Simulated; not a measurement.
# CH7NO2Si: single points with varied inputs

Aim: run CH7NO2Si under a spread of inputs, and see what each costs and gives.

Method: the settings change from run to run; program: unnamed code, Gaussian basis.

## Step 1: The relaxed structure

The structure was relaxed beforehand with PBE0-D4 in a triple-zeta def2 set.

12 atoms, charge 0, spin multiplicity 1.

Atoms are counted from 1 here; the program's logs count them from 0.

Bond lengths: C1–O2 1.409 Å, C1–H6 1.094 Å, C1–H7 1.092 Å, C1–H8 1.096 Å, O2–Si3 1.633 Å, Si3–N4 1.701 Å, Si3–O5 1.643 Å, Si3–H9 1.486 Å, N4–H10 1.008 Å, N4–H11 1.007 Å, O5–H12 0.958 Å. Angles: O2–C1–H6 111.3°, O2–C1–H7 108.2°, O2–C1–H8 111.5°, H6–C1–H7 108.9°, H6–C1–H8 108.6°, H7–C1–H8 108.3°, C1–O2–Si3 124.0°, O2–Si3–N4 112.4°, O2–Si3–O5 104.9°, O2–Si3–H9 110.4°, N4–Si3–O5 111.1°, N4–Si3–H9 106.6°, O5–Si3–H9 111.5°, Si3–N4–H10 120.7°, Si3–N4–H11 119.3°, H10–N4–H11 111.2°, Si3–O5–H12 116.5°.

## Step 2: revPBE/def2-TZVP

Options: multiplicity 3, D4 dispersion, the search for lower states set to off.

in.yaml reads:

```yaml
crystal:
  periodic: [false, false, false]
  atoms:
    - {symbol: C, position_ang: [-1.799314, -0.881249, -0.270305]}
    - {symbol: O, position_ang: [-0.455479, -0.651279, -0.626973]}
    - {symbol: Si, position_ang: [0.618671, 0.137213, 0.316536]}
    - {symbol: N, position_ang: [2.083148, 0.449824, -0.489628]}
    - {symbol: O, position_ang: [-0.134845, 1.535791, 0.736901]}
    - {symbol: H, position_ang: [-2.333355, 0.059476, -0.106700]}
    - {symbol: H, position_ang: [-2.281273, -1.423738, -1.085684]}
    - {symbol: H, position_ang: [-1.874576, -1.488435, 0.639595]}
    - {symbol: H, position_ang: [0.956802, -0.679066, 1.510972]}
    - {symbol: H, position_ang: [2.092014, 0.953597, -1.362589]}
    - {symbol: H, position_ang: [2.818728, -0.237399, -0.458698]}
    - {symbol: H, position_ang: [0.386377, 2.169966, 1.230573]}
basis:
  gaussian: {orbitals: def2-TZVP}
magnetization: {spin_polarized: true, initial_magnetization: 2}
hamiltonian: {xc: {name: revPBE}, dispersion: d4}
scf: {lower_state_search: off}
```

Launch:

```sh
dft run in.yaml --threads 4 --pin off --events-out ev --progress --plain --max-ram 10444MiB
```

Output:

```text
Functional definition: revPBE
  name "revPBE"
  cite "Zhang & Yang, Phys. Rev. Lett. 80, 890 (1998) doi:10.1103/PhysRevLett.80.890"
  cite "Perdew, Burke & Ernzerhof, Phys. Rev. Lett. 77, 3865 (1996) doi:10.1103/PhysRevLett.77.3865"
  parameter kappa = 1.245
  parameter beta = 0.06672455060314922
  exchange = pbe_x(kappa = kappa, mu = beta*pi^2/3)
  correlation = pbe_c(beta = beta)
these checks for a lower state are left out or cut short: stability, starts, cluster_reference, orbital_swaps, neighbouring_geometries, increment
1197 factors; their error is unknown
mean field evaluation 1: about -14584.0224 eV, gradient 7.8e1 eV
mean field evaluation 2: about -14484.0269 eV, gradient 1.6e2 eV
mean field evaluation 4: about -14601.5082 eV, gradient 3.5e1 eV
mean field evaluation 8: about -14608.4179 eV, gradient 6.3e0 eV
mean field evaluation 16: about -14608.3587 eV, gradient 7.6e0 eV
mean field -14608.62826568 eV, -536.8571866800 hartree, gradient 2.5e-6 eV, S^2 2.003009; 0 other end points of the search recorded, 0 dependent functions left out
reference -14608.62832560 eV, -536.8571888819 hartree; 26, 24 occupied and 177, 179 virtual orbitals, 1197 factors
Total energy: -14609.35737833 eV, -536.8839810756 hartree
Checks for a lower state left out: stability, starts, cluster_reference, orbital_swaps, neighbouring_geometries, increment
```

Run time: 3.4 s. Hardware: 4 threads of Arm Neoverse V1, shared host; peak memory 0.46 GiB.

⟨S²⟩ 2.003.

## Step 3: PBE0-DH/aug-cc-pVDZ

Set apart from the defaults: atoms shaken by 0.08 Å, high accuracy, the search for lower states set to full.

in.yaml reads:

```yaml
crystal:
  periodic: [false, false, false]
  atoms:
    - {symbol: C, position_ang: [-1.769373, -0.798026, -0.217053]}
    - {symbol: O, position_ang: [-0.459055, -0.458600, -0.587484]}
    - {symbol: Si, position_ang: [0.692356, 0.084392, 0.330877]}
    - {symbol: N, position_ang: [2.032068, 0.362542, -0.465705]}
    - {symbol: O, position_ang: [-0.026521, 1.502944, 0.760262]}
    - {symbol: H, position_ang: [-2.357270, 0.017576, -0.139863]}
    - {symbol: H, position_ang: [-2.281472, -1.425680, -1.085806]}
    - {symbol: H, position_ang: [-1.863689, -1.496391, 0.608181]}
    - {symbol: H, position_ang: [0.966191, -0.681947, 1.434425]}
    - {symbol: H, position_ang: [2.120832, 1.012738, -1.344185]}
    - {symbol: H, position_ang: [2.930747, -0.391023, -0.501530]}
    - {symbol: H, position_ang: [0.311110, 2.058028, 1.274441]}
basis:
  gaussian: {orbitals: aug-cc-pVDZ}
hamiltonian: {xc: {name: PBE0-DH}}
accuracy: high
scf: {lower_state_search: full}
```

The command is unchanged.

Output, cut to the lines that bear on the results:

```text
Functional definition: PBE0-DH
  name "PBE0-DH"
  cite "Brémond & Adamo, J. Chem. Phys. 135, 024106 (2011) doi:10.1063/1.3604569"
  cite "Perdew, Burke & Ernzerhof, Phys. Rev. Lett. 77, 3865 (1996) doi:10.1103/PhysRevLett.77.3865"
[...]
3650 factors; integrals over basis functions are off by at most 3.5e-9 eV
[...]
mean field -14598.97417291 eV, -536.5024053142 hartree, gradient 2.6e-8 eV, S^2 0.000000; 0 other end points of the search recorded, 0 dependent functions left out
9 core orbitals not correlated: weight in the atoms' cores, before any rotation towards them, 1.000 or more for the frozen orbitals, at most 0.000 for the correlated occupied ones
reference -14598.97417971 eV, -536.5024055643 hartree; 16, 16 occupied and 157, 157 virtual orbitals, 3650 factors
second order -27.73627205 eV of doubles, -0.00000000 eV of singles
Total energy: -14602.44121372 eV, -536.6298167140 hartree
```

Wall time 15 s (4 threads of Arm Neoverse V1, shared host); peak memory 1.1 GiB.

## Step 4: B2GP-PLYP/6-31G*

in.yaml reads:

```yaml
crystal:
  periodic: [false, false, false]
  atoms:
    - {symbol: C, position_ang: [-1.799314, -0.881249, -0.270305]}
    - {symbol: O, position_ang: [-0.455479, -0.651279, -0.626973]}
    - {symbol: Si, position_ang: [0.618671, 0.137213, 0.316536]}
    - {symbol: N, position_ang: [2.083148, 0.449824, -0.489628]}
    - {symbol: O, position_ang: [-0.134845, 1.535791, 0.736901]}
    - {symbol: H, position_ang: [-2.333355, 0.059476, -0.106700]}
    - {symbol: H, position_ang: [-2.281273, -1.423738, -1.085684]}
    - {symbol: H, position_ang: [-1.874576, -1.488435, 0.639595]}
    - {symbol: H, position_ang: [0.956802, -0.679066, 1.510972]}
    - {symbol: H, position_ang: [2.092014, 0.953597, -1.362589]}
    - {symbol: H, position_ang: [2.818728, -0.237399, -0.458698]}
    - {symbol: H, position_ang: [0.386377, 2.169966, 1.230573]}
basis:
  gaussian: {orbitals: "6-31G*"}
hamiltonian: {xc: {name: B2GP-PLYP}}
```

Same command.

Output, cut to the lines that bear on the results:

```text
Functional definition: B2GP-PLYP
  name "B2GP-PLYP"
  cite "Karton, Tarnopolsky, Lamère, Schatz & Martin, J. Phys. Chem. A 112, 12868 (2008) doi:10.1021/jp801805p"
  cite "Becke, Phys. Rev. A 38, 3098 (1988) doi:10.1103/PhysRevA.38.3098"
  cite "Lee, Yang & Parr, Phys. Rev. B 37, 785 (1988) doi:10.1103/PhysRevB.37.785"
[...]
921 factors; integrals over basis functions are off by at most 8.1e-4 eV
[...]
mean field -14593.56883518 eV, -536.3037628165 hartree, gradient 3.2e-6 eV, S^2 0.000000; 0 other end points of the search recorded, 0 dependent functions left out
9 core orbitals not correlated: weight in the atoms' cores, before any rotation towards them, 1.000 or more for the frozen orbitals, at most 0.000 for the correlated occupied ones
reference -14593.56894386 eV, -536.3037668105 hartree; 16, 16 occupied and 68, 68 virtual orbitals, 921 factors
second order -22.89927395 eV of doubles, -0.00000000 eV of singles
Total energy: -14601.81268248 eV, -536.6067186170 hartree
```

It took 1.5 s on 4 threads of Arm Neoverse V1, shared host; peak memory 0.46 GiB.

## Step 5: wB97X/def2-mTZVPP

Edit in.yaml of step 4 so:

```diff
@@ -16,3 +16,3 @@
 basis:
-  gaussian: {orbitals: "6-31G*"}
-hamiltonian: {xc: {name: B2GP-PLYP}}
+  gaussian: {orbitals: def2-mTZVPP}
+hamiltonian: {xc: {name: wB97X}}
```

Launched as before.

Output, cut to the lines that bear on the results:

```text
Functional definition: wB97X
  name "wB97X"
  cite "Chai & Head-Gordon, J. Chem. Phys. 128, 084106 (2008) doi:10.1063/1.2834918"
  cite "Becke, J. Chem. Phys. 107, 8554 (1997) doi:10.1063/1.475007"
[...]
  # The coefficients of nought are those of the uniform gas.
[...]
      + exact_x_lr(omega)
[...]
      + integral(e_c_pw_opposite_spin*poly(b97_u_opposite, 1, cos1, cos2, cos3, cos4))
1290 factors; their error is unknown
394 factors; integrals over basis functions are off by at most 6.2e-6 eV
[...]
mean field -14616.97581670 eV, -537.1639535218 hartree, gradient 4.9e-5 eV, S^2 0.000000; 0 other end points of the search recorded, 0 dependent functions left out
reference -14616.97578746 eV, -537.1639524470 hartree; 25, 25 occupied and 128, 128 virtual orbitals, 1290 factors
Total energy: -14616.97578746 eV, -537.1639524470 hartree
```

Wall time 4.2 s (4 threads of Arm Neoverse V1, shared host); peak memory 0.46 GiB.

## Step 6: RPBE/cc-pVTZ-DK

Set apart from the defaults: atoms shaken by 0.15 Å, high accuracy.

in.yaml reads:

```yaml
crystal:
  periodic: [false, false, false]
  atoms:
    - {symbol: C, position_ang: [-1.834967, -0.992219, -0.332689]}
    - {symbol: O, position_ang: [-0.277642, -0.704443, -0.689850]}
    - {symbol: Si, position_ang: [0.561642, 0.059692, 0.229366]}
    - {symbol: N, position_ang: [2.107302, 0.593063, -0.323323]}
    - {symbol: O, position_ang: [0.002071, 1.277538, 0.724779]}
    - {symbol: H, position_ang: [-2.293381, -0.071167, -0.115462]}
    - {symbol: H, position_ang: [-2.302278, -1.628077, -1.185801]}
    - {symbol: H, position_ang: [-2.215700, -1.476198, 0.734204]}
    - {symbol: H, position_ang: [1.021181, -0.661452, 1.553003]}
    - {symbol: H, position_ang: [2.162642, 0.941476, -1.184280]}
    - {symbol: H, position_ang: [2.592536, -0.026057, -0.532456]}
    - {symbol: H, position_ang: [0.414532, 2.217552, 1.255312]}
basis:
  gaussian: {orbitals: cc-pVTZ-DK}
hamiltonian: {xc: {name: RPBE}}
accuracy: high
output: {forces: true}
```

The command is unchanged.

Output, cut to the lines that bear on the results:

```text
Functional definition: RPBE
  name "RPBE"
  cite "Hammer, Hansen & Nørskov, Phys. Rev. B 59, 7413 (1999) doi:10.1103/PhysRevB.59.7413"
  cite "Perdew, Burke & Ernzerhof, Phys. Rev. Lett. 77, 3865 (1996) doi:10.1103/PhysRevLett.77.3865"
[...]
4567 factors; integrals over basis functions are off by at most 2.0e-8 eV
[...]
mean field -14632.07440366 eV, -537.7188163583 hartree, gradient 5.7e-8 eV, S^2 0.000000; 0 other end points of the search recorded, 0 dependent functions left out
[...]
reference -14632.07440805 eV, -537.7188165197 hartree; 25, 25 occupied and 227, 227 virtual orbitals, 4567 factors
Total energy: -14632.07440805 eV, -537.7188165197 hartree
Relativity: scalar
Atom 0 at    -1.834967    -0.992219    -0.332689 Å, force     0.408570    -2.379579     0.531617 eV/Å
Atom 1 at    -0.277642    -0.704443    -0.689850 Å, force    -9.113131    -6.293092    -5.384821 eV/Å
Atom 2 at     0.561642     0.059692     0.229366 Å, force    11.582750    -4.721074     4.611595 eV/Å
Atom 3 at     2.107302     0.593063    -0.323323 Å, force    -8.862799    10.082313     6.249362 eV/Å
Atom 4 at     0.002071     1.277538     0.724779 Å, force    -4.956741    15.865879     6.800903 eV/Å
Atom 5 at    -2.293381    -0.071167    -0.115462 Å, force    -0.510910     1.863445    -0.883107 eV/Å
Atom 6 at    -2.302278    -1.628077    -1.185801 Å, force     1.026873     1.285991     1.249593 eV/Å
Atom 7 at    -2.215700    -1.476198     0.734204 Å, force     2.138230     0.118595    -2.120492 eV/Å
Atom 8 at     1.021181    -0.661452     1.553003 Å, force    -0.376375    -0.421056    -0.832542 eV/Å
Atom 9 at     2.162642     0.941476    -1.184280 Å, force    -0.691864     3.559755    -4.801012 eV/Å
Atom 10 at     2.592536    -0.026057    -0.532456 Å, force    11.139556   -14.222599    -2.802550 eV/Å
Atom 11 at     0.414532     2.217552     1.255312 Å, force    -1.784158    -4.738578    -2.618548 eV/Å
Dipole moment:    -0.408677     0.173874    -0.155667 e Å
```

Wall time 22 s (4 threads of Arm Neoverse V1, shared host); peak memory 1.7 GiB.

Largest force 18.282 eV/Å, dipole 2.26 D.

[end of part 1 of 2]
